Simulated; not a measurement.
**CH6BNSi: single points with varied inputs**

How do the results and run time of CH6BNSi respond when the settings are drawn wide?

Program: an electronic-structure code, Gaussian basis. Level of theory: the settings change from run to run. These are calculated values, not measurements.

## 1. The geometry

The geometry comes from an earlier relaxation with PBE0-D4 in a triple-zeta def2 set; it is a stationary point, not always the lowest conformer.

SMILES `BN1C[SiH2]1`, 10 atoms, charge 0, spin multiplicity 1.

Atoms are counted from 1 here; the program's logs count them from 0.

Bond lengths: B1–N2 1.386 Å, B1–H5 1.199 Å, B1–H6 1.200 Å, N2–C3 1.484 Å, N2–Si4 1.714 Å, C3–Si4 1.837 Å, C3–H7 1.088 Å, C3–H8 1.088 Å, Si4–H9 1.478 Å, Si4–H10 1.478 Å. Angles: N2–B1–H5 118.6°, N2–B1–H6 119.6°, H5–B1–H6 121.7°, B1–N2–C3 134.1°, B1–N2–Si4 156.2°, C3–N2–Si4 69.7°, N2–C3–Si4 61.0°, N2–C3–H7 115.1°, N2–C3–H8 115.2°, Si4–C3–H7 120.7°, Si4–C3–H8 120.7°, H7–C3–H8 113.4°, N2–Si4–C3 49.3°, N2–Si4–H9 118.2°, N2–Si4–H10 118.2°, C3–Si4–H9 121.2°, C3–Si4–H10 121.2°, H9–Si4–H10 113.6°.

## 2. SPW92/6-31G*

This run has charge -1, multiplicity 2, atoms shaken by 0.03 Å, high accuracy, the search for lower states set to light.

in.yaml reads:

```yaml
crystal:
  periodic: [false, false, false]
  atoms:
    - {symbol: B, position_ang: [-1.342369, 0.255395, -1.058667]}
    - {symbol: N, position_ang: [-0.230398, 0.199371, -0.265599]}
    - {symbol: C, position_ang: [0.292184, -0.979548, 0.566637]}
    - {symbol: Si, position_ang: [1.093599, 0.685161, 0.647404]}
    - {symbol: H, position_ang: [-1.561176, 1.334585, -1.539401]}
    - {symbol: H, position_ang: [-2.046833, -0.697921, -1.234277]}
    - {symbol: H, position_ang: [0.710408, -1.813227, -0.086197]}
    - {symbol: H, position_ang: [-0.293850, -1.368665, 1.354075]}
    - {symbol: H, position_ang: [1.024533, 1.532443, 1.779322]}
    - {symbol: H, position_ang: [2.299724, 0.938722, -0.188194]}
basis:
  gaussian: {orbitals: "6-31G*"}
total_charge: -1
magnetization: {spin_polarized: true, initial_magnetization: 1}
hamiltonian: {xc: {name: SPW92}}
accuracy: high
scf: {lower_state_search: light}
output: {forces: true}
```

Command:

```bash
> dft run in.yaml --threads 2 --pin off --events-out ev --progress --plain --max-ram 4352MiB
```

Standard output (excerpt; [...] marks lines left out):

```text
Functional definition: SPW92
  name "SPW92"
  cite "Dirac, Proc. Camb. Phil. Soc. 26, 376 (1930) doi:10.1017/S0305004100016108"
  cite "Slater, Phys. Rev. 81, 385 (1951) doi:10.1103/PhysRev.81.385"
  cite "Perdew & Wang, Phys. Rev. B 45, 13244 (1992) doi:10.1103/PhysRevB.45.13244"
[...]
1788 factors; integrals over basis functions are off by at most 3.7e-9 eV
[...]
mean field -11113.50981512 eV, -408.4139526983 hartree, gradient 7.0e-8 eV, S^2 0.751339; 3 other end points of the search recorded, 0 dependent functions left out
[...]
reference -11113.50981846 eV, -408.4139528208 hartree; 20, 19 occupied and 56, 57 virtual orbitals, 1788 factors
Total energy: -11113.50981846 eV, -408.4139528208 hartree
Atom 0 at    -1.342369     0.255395    -1.058667 Å, force    -0.713248     0.501569    -0.589081 eV/Å
Atom 1 at    -0.230398     0.199371    -0.265599 Å, force    -0.040508    -2.077284    -0.026658 eV/Å
Atom 2 at     0.292184    -0.979548     0.566637 Å, force     0.859260     0.403168    -1.945347 eV/Å
Atom 3 at     1.093599     0.685161     0.647404 Å, force     2.047552    -0.157371    -0.412761 eV/Å
Atom 4 at    -1.561176     1.334585    -1.539401 Å, force    -0.378775     0.356771    -0.292658 eV/Å
Atom 5 at    -2.046833    -0.697921    -1.234277 Å, force    -0.357533    -0.420887    -0.029881 eV/Å
Atom 6 at     0.710408    -1.813227    -0.086197 Å, force    -0.124087     0.794695     0.627210 eV/Å
Atom 7 at    -0.293850    -1.368665     1.354075 Å, force    -1.553330    -0.706988     1.255268 eV/Å
Atom 8 at     1.024533     1.532443     1.779322 Å, force     0.023962     0.868187     1.658812 eV/Å
Atom 9 at     2.299724     0.938722    -0.188194 Å, force     0.236706     0.438141    -0.244903 eV/Å
Dipole moment:     0.144432    -0.281869     0.268021 e Å
```

Wall time 4.7 s (2 threads of AMD EPYC 7B13, shared host); peak memory 0.25 GiB.

Largest force 2.165 eV/Å, ⟨S²⟩ 0.751.

## 3. r2SCAN0/6-31++G**

This run has charge +1, multiplicity 2, density fitting with cc-pVTZ-jkfit, D3(BJ) with three-body dispersion, high accuracy, the search for lower states set to off.

in.yaml reads:

```yaml
crystal:
  periodic: [false, false, false]
  atoms:
    - {symbol: B, position_ang: [-1.356037, 0.256417, -1.050352]}
    - {symbol: N, position_ang: [-0.250217, 0.123804, -0.224594]}
    - {symbol: C, position_ang: [0.336022, -1.002359, 0.544631]}
    - {symbol: Si, position_ang: [1.153241, 0.641875, 0.611100]}
    - {symbol: H, position_ang: [-1.579860, 1.325836, -1.543590]}
    - {symbol: H, position_ang: [-2.062007, -0.692360, -1.254059]}
    - {symbol: H, position_ang: [0.754002, -1.805926, -0.058082]}
    - {symbol: H, position_ang: [-0.267090, -1.356657, 1.377946]}
    - {symbol: H, position_ang: [0.982808, 1.534909, 1.777003]}
    - {symbol: H, position_ang: [2.372139, 0.923361, -0.176901]}
basis:
  gaussian: {orbitals: "6-31++G**", fitting: {mean_field: cc-pVTZ-jkfit}}
total_charge: 1
magnetization: {spin_polarized: true, initial_magnetization: 1}
hamiltonian: {xc: {name: r2SCAN0}, dispersion: d3bjatm}
accuracy: high
scf: {lower_state_search: off}
output: {forces: true}
```

Same command.

Standard output (excerpt; [...] marks lines left out):

```text
Functional definition: r2SCAN0
  name "r2SCAN0"
  cite "Bursch, Neugebauer, Ehlert & Grimme, J. Chem. Phys. 156, 134105 (2022) doi:10.1063/5.0086040"
  cite "Furness, Kaplan, Ning, Perdew & Sun, J. Phys. Chem. Lett. 11, 8208 (2020) doi:10.1021/acs.jpclett.0c02405"
  cite "Furness, Kaplan, Ning, Perdew & Sun, J. Phys. Chem. Lett. 11, 9248 (2020) doi:10.1021/acs.jpclett.0c03077"
  parent r2scan
[...]
538 factors; integrals over basis functions are off by at most 1.5e-1 eV
[...]
mean field -11164.85662911 eV, -410.3009133080 hartree, gradient 8.4e-8 eV, S^2 0.757482; 0 other end points of the search recorded, 0 dependent functions left out
[...]
reference -11164.85663649 eV, -410.3009135795 hartree; 19, 18 occupied and 97, 98 virtual orbitals, 538 factors
Total energy: -11164.91759025 eV, -410.3031535887 hartree
[...]
Atom 1 at    -0.250217     0.123804    -0.224594 Å, force     1.708801    -1.585551     1.708396 eV/Å
Atom 2 at     0.336022    -1.002359     0.544631 Å, force     0.449230     1.078976    -0.017462 eV/Å
Atom 3 at     1.153241     0.641875     0.611100 Å, force     2.678396     0.713835     1.679058 eV/Å
Atom 4 at    -1.579860     1.325836    -1.543590 Å, force     0.197710    -0.315456     0.237477 eV/Å
Atom 5 at    -2.062007    -0.692360    -1.254059 Å, force     0.338511     0.253173     0.161088 eV/Å
Atom 6 at     0.754002    -1.805926    -0.058082 Å, force    -0.244219    -0.170892    -0.273110 eV/Å
Atom 7 at    -0.267090    -1.356657     1.377946 Å, force    -0.383053    -0.113003    -0.086527 eV/Å
Atom 8 at     0.982808     1.534909     1.777003 Å, force    -0.357321    -0.123105    -0.233619 eV/Å
Atom 9 at     2.372139     0.923361    -0.176901 Å, force    -0.372787    -0.117268    -0.210919 eV/Å
Dipole moment:     0.090843    -0.076181     0.088196 e Å
Checks for a lower state left out: stability, starts, cluster_reference, orbital_swaps, neighbouring_geometries, increment
```

It took 14 s on 2 threads of AMD EPYC 7B13, shared host.

Largest force 5.005 eV/Å, ⟨S²⟩ 0.757.

## 4. B97/def2-mTZVP

Edit in.yaml of step 3 so:

```diff
@@ -14,8 +14,4 @@
 basis:
-  gaussian: {orbitals: "6-31++G**", fitting: {mean_field: cc-pVTZ-jkfit}}
-total_charge: 1
-magnetization: {spin_polarized: true, initial_magnetization: 1}
-hamiltonian: {xc: {name: r2SCAN0}, dispersion: d3bjatm}
-accuracy: high
-scf: {lower_state_search: off}
+  gaussian: {orbitals: def2-mTZVP}
+hamiltonian: {xc: {name: B97}}
 output: {forces: true}
```

Launched as before.

Standard output (excerpt; [...] marks lines left out):

```text
Functional definition: B97
  name "B97"
  cite "Becke, J. Chem. Phys. 107, 8554 (1997) doi:10.1063/1.475007"
[...]
      + integral(e_c_pw_opposite_spin*poly(b97_u_opposite, cos0, cos1, cos2))
906 factors; integrals over basis functions are off by at most 1.0e-3 eV
[...]
mean field -11177.14662365 eV, -410.7525622772 hartree, gradient 2.7e-5 eV, S^2 0.000000; 0 other end points of the search recorded, 0 dependent functions left out
[...]
reference -11177.14665396 eV, -410.7525633908 hartree; 19, 19 occupied and 78, 78 virtual orbitals, 906 factors
Total energy: -11177.14665396 eV, -410.7525633908 hartree
Atom 0 at    -1.356037     0.256417    -1.050352 Å, force    -0.242664     0.055332    -0.188722 eV/Å
Atom 1 at    -0.250217     0.123804    -0.224594 Å, force    -0.221266     0.043693    -0.171042 eV/Å
Atom 2 at     0.336022    -1.002359     0.544631 Å, force     0.022801    -0.394236     0.139504 eV/Å
Atom 3 at     1.153241     0.641875     0.611100 Å, force     0.423182     0.392941     0.177736 eV/Å
Atom 4 at    -1.579860     1.325836    -1.543590 Å, force    -0.007586    -0.044153     0.008069 eV/Å
Atom 5 at    -2.062007    -0.692360    -1.254059 Å, force     0.017503     0.042358    -0.001259 eV/Å
Atom 6 at     0.754002    -1.805926    -0.058082 Å, force     0.002477    -0.069590    -0.016774 eV/Å
Atom 7 at    -0.267090    -1.356657     1.377946 Å, force    -0.033180    -0.053831     0.033539 eV/Å
Atom 8 at     0.982808     1.534909     1.777003 Å, force     0.020923     0.013063     0.007360 eV/Å
Atom 9 at     2.372139     0.923361    -0.176901 Å, force     0.017811     0.014422     0.011590 eV/Å
Dipole moment:     0.385127    -0.030607     0.283257 e Å
```

Wall time 3.5 s (2 threads of AMD EPYC 7B13, shared host).

Largest force 0.604 eV/Å, dipole 2.30 D.

## 5. wB97/aug-cc-pVTZ

Edit in.yaml of step 4 so:

```diff
@@ -14,4 +14,4 @@
 basis:
-  gaussian: {orbitals: def2-mTZVP}
-hamiltonian: {xc: {name: B97}}
+  gaussian: {orbitals: aug-cc-pVTZ}
+hamiltonian: {xc: {name: wB97}}
 output: {forces: true}
```

Same command.

Standard output (excerpt; [...] marks lines left out):

```text
Functional definition: wB97
  name "wB97"
  cite "Chai & Head-Gordon, J. Chem. Phys. 128, 084106 (2008) doi:10.1063/1.2834918"
  cite "Becke, J. Chem. Phys. 107, 8554 (1997) doi:10.1063/1.475007"
[...]
  # The coefficients of nought are those of the uniform gas.
[...]
      + integral(e_c_pw_opposite_spin*poly(b97_u_opposite, 1, cos1, cos2, cos3, cos4))
1355 factors; their error is unknown
760 factors; integrals over basis functions are off by at most 2.6e-5 eV
[...]
mean field -11178.79679509 eV, -410.8132049591 hartree, gradient 3.1e-5 eV, S^2 0.000000; 0 other end points of the search recorded, 0 dependent functions left out
[...]
reference -11178.79677719 eV, -410.8132043011 hartree; 19, 19 occupied and 307, 307 virtual orbitals, 1355 factors
Total energy: -11178.79677719 eV, -410.8132043011 hartree
Atom 0 at    -1.356037     0.256417    -1.050352 Å, force    -0.238296     0.016406    -0.173508 eV/Å
Atom 1 at    -0.250217     0.123804    -0.224594 Å, force     0.107466     0.061306     0.057120 eV/Å
Atom 2 at     0.336022    -1.002359     0.544631 Å, force     0.145671    -0.025973     0.111528 eV/Å
Atom 3 at     1.153241     0.641875     0.611100 Å, force     0.050102    -0.050287     0.051241 eV/Å
Atom 4 at    -1.579860     1.325836    -1.543590 Å, force    -0.018163     0.014451    -0.017793 eV/Å
Atom 5 at    -2.062007    -0.692360    -1.254059 Å, force    -0.018474    -0.018517    -0.007678 eV/Å
Atom 6 at     0.754002    -1.805926    -0.058082 Å, force    -0.026579     0.017200     0.000429 eV/Å
Atom 7 at    -0.267090    -1.356657     1.377946 Å, force    -0.004557     0.007628    -0.030294 eV/Å
Atom 8 at     0.982808     1.534909     1.777003 Å, force     0.026349    -0.022083    -0.030520 eV/Å
Atom 9 at     2.372139     0.923361    -0.176901 Å, force    -0.023520    -0.000131     0.039476 eV/Å
Dipole moment:     0.369445    -0.002428     0.263283 e Å
```

Run time: 15 s. Hardware: 2 threads of AMD EPYC 7B13, shared host; peak memory 0.99 GiB.

Largest force 0.295 eV/Å, dipole 2.18 D.

## 6. RPA/pcseg-2

Options: charge +1, multiplicity 2, atoms shaken by 0.03 Å, a grid of angular degree 47, high accuracy.

in.yaml reads:

```yaml
crystal:
  periodic: [false, false, false]
  atoms:
    - {symbol: B, position_ang: [-1.347075, 0.199611, -1.059980]}
    - {symbol: N, position_ang: [-0.287697, 0.191057, -0.201861]}
    - {symbol: C, position_ang: [0.331860, -0.980600, 0.545684]}
    - {symbol: Si, position_ang: [1.161909, 0.613380, 0.563091]}
    - {symbol: H, position_ang: [-1.613189, 1.350937, -1.513470]}
    - {symbol: H, position_ang: [-2.007339, -0.661889, -1.256890]}
    - {symbol: H, position_ang: [0.724168, -1.834160, -0.082621]}
    - {symbol: H, position_ang: [-0.271664, -1.374197, 1.394674]}
    - {symbol: H, position_ang: [1.007763, 1.533200, 1.734269]}
    - {symbol: H, position_ang: [2.339529, 0.970584, -0.249475]}
basis:
  gaussian: {orbitals: pcseg-2, final_grid: {core_spheres: 20, valence_spheres: 16, degree: 47}}
total_charge: 1
magnetization: {spin_polarized: true, initial_magnetization: 1}
hamiltonian: {xc: {name: HF}}
correlation: {method: rpa}
accuracy: high
```

Launched as before.

Standard output (excerpt; [...] marks lines left out):

```text
Functional definition: HF
  name "HF"
  cite "Fock, Z. Phys. 61, 126 (1930) doi:10.1007/BF01340294"
  parent pbe
[...]
3797 factors; integrals over basis functions are off by at most 4.9e-9 eV
[...]
mean field -11132.87407148 eV, -409.1255759937 hartree, gradient 3.7e-8 eV, S^2 0.762817; 6 other end points of the search recorded, 0 dependent functions left out
8 core orbitals not correlated: weight in the atoms' cores, before any rotation towards them, 1.000 or more for the frozen orbitals, at most 0.000 for the correlated occupied ones
reference -11132.87407148 eV, -409.1255759937 hartree; 11, 10 occupied and 189, 190 virtual orbitals, 3797 factors
Total energy: -11151.42911523 eV, -409.8074612744 hartree
```

Wall time 2 min (2 threads of AMD EPYC 7B13, shared host); peak memory 1.5 GiB.

⟨S²⟩ 0.763.

(Part 1 of 2 ends here.)
